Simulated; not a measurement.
Program: an electronic-structure code.

Input file:

```yaml
crystal:
  lattice:
    - [5.678356, 0.0, 0.0]
    - [0.0, 10.691773, 0.0]
    - [0.0, 0.0, 18.258767]
  atoms:
    - { symbol: Zr, position: [0.0, 0.0, 0.0547682] }
    - { symbol: Zr, position: [0.76130267, 0.75547648, 0.12198285] }
    - { symbol: O, position: [0.5, 0.7016075, 0.0547682] }
    - { symbol: O, position: [0.0, 0.7983925, 0.0547682] }
    - { symbol: O, position: [0.74793637, 0.51628533, 0.12883981] }
    - { symbol: O, position: [0.73486646, 0.95331657, 0.12528425] }
    - { symbol: Zr, position: [0.5, 0.5, 0.0547682] }
    - { symbol: Zr, position: [0.25602957, 0.2461437, 0.12149012] }
    - { symbol: O, position: [0.0, 0.2016075, 0.0547682] }
    - { symbol: O, position: [0.5, 0.2983925, 0.0547682] }
    - { symbol: O, position: [0.23240098, 0.03904393, 0.1259668] }
    - { symbol: O, position: [0.23864997, 0.47022405, 0.12107993] }
    - { symbol: Zr, position: [0.49909451, -0.00973645, 0.2195209] }
    - { symbol: Zr, position: [0.2664641, 0.7322008, 0.26622397] }
    - { symbol: O, position: [1.03734308, 0.68803262, 0.19272747] }
    - { symbol: O, position: [0.58878195, 0.78459248, 0.22255944] }
    - { symbol: O, position: [0.22606032, 0.55921017, 0.29312486] }
    - { symbol: O, position: [0.2292783, 0.92094033, 0.27233974] }
    - { symbol: Zr, position: [0.99219504, 0.48896091, 0.21948633] }
    - { symbol: Zr, position: [0.73722012, 0.2412103, 0.27134328] }
    - { symbol: O, position: [0.51033661, 0.18938753, 0.19399369] }
    - { symbol: O, position: [1.04819913, 0.28892514, 0.22072007] }
    - { symbol: O, position: [0.66568836, 0.06584967, 0.30617678] }
    - { symbol: O, position: [0.74824695, 0.42741842, 0.29128469] }
    - { symbol: C, position: [0.4231885, 0.6381729, 0.45811421] }
    - { symbol: F, position: [0.19347832, 0.62946547, 0.46619002] }
    - { symbol: F, position: [0.49749054, 0.51920802, 0.44436114] }
    - { symbol: F, position: [0.46943909, 0.70977025, 0.39446252] }
    - { symbol: F, position: [0.5352425, 0.67711502, 0.51458792] }
basis:
  ecutwfc: 420.0
kpoints:
  mp_grid: { grid: [2, 1, 1] }
hamiltonian:
  xc: pbe
  pseudopotentials: { kind: paw, paw: { folder: soft_1 } }
scf:
  occupations: { method: fermi_dirac, width: 0.05 }
  lower_state_search: "off"
  max_iter: 73
md:
  timestep: 10.0
  n_steps: 25
  ensemble: nvt_nose_hoover
  temperature: 1050.0
  initial_velocities: maxwell_boltzmann
  seed: 367786
  nose_hoover: { tau: 50.0, chain_length: 1 }
  constraints: [{ sites: [0, 2, 3, 6, 8, 9] }]
```

Run as:

```bash
$ dft run input.yaml --threads 2 --pin off --max-ram 5120MiB --backend cpu --events-out ev --progress --plain --runs-dir out
```

Question: What happens when this is run, and what is wrong with the input?

Answer: The time step is many times too long. The program accepted the input, but its numbers aren't properties of this system. The run was cut off at its time limit.

```
md step     0: t =     0.00 fs  T =  1050.0 K  F+E_penalty+E_count = -46061.96196060 eV  E_kin = 3.121629 eV  conserved = -46058.84033163 eV  (15 SCF iters)
md step     1: t =    10.00 fs  T =   831.0 K  F+E_penalty+E_count = -46060.36936952 eV  E_kin = 2.470654 eV  conserved = -46057.90389653 eV  (13 SCF iters)
md step     2: t =    20.00 fs  T =   719.4 K  F+E_penalty+E_count = -46060.14014501 eV  E_kin = 2.138846 eV  conserved = -46058.04651217 eV  (12 SCF iters)
md step     3: t =    30.00 fs  T =   819.7 K  F+E_penalty+E_count = -46059.37090311 eV  E_kin = 2.436938 eV  conserved = -46057.07350165 eV  (12 SCF iters)
md step     4: t =    40.00 fs  T =  2407.7 K  F+E_penalty+E_count = -46055.29431780 eV  E_kin = 7.157907 eV  conserved = -46048.46410339 eV  (27 SCF iters)
md step     5: t =    50.00 fs  T =  2977.0 K  F+E_penalty+E_count = -46051.58823920 eV  E_kin = 8.850626 eV  conserved = -46042.63246008 eV  (37 SCF iters)
md step     6: t =    60.00 fs  T =  2134.8 K  F+E_penalty+E_count = -46050.04826577 eV  E_kin = 6.346723 eV  conserved = -46042.22431364 eV  (26 SCF iters)
md step     7: t =    70.00 fs  T = 15757.5 K  F+E_penalty+E_count = -46044.59660666 eV  E_kin = 46.846675 eV  conserved = -45978.04179738 eV  (35 SCF iters)
md step     8: t =    80.00 fs  T = 19222.2 K  F+E_penalty+E_count = -46041.74511417 eV  E_kin = 57.147126 eV  conserved = -45830.51397674 eV  (74 SCF iters)
Error: SIGTERM received: cancelled by the caller after 1 completed SCF iterations
```

Run time: a run of the PBE dynamics calculation behind this (29 atoms in its input) was stopped at its time limit after 4 min of wall time on 2 threads of Arm Neoverse V1, with a peak memory of 1.8 GiB. The host was shared, and the program was a development build.
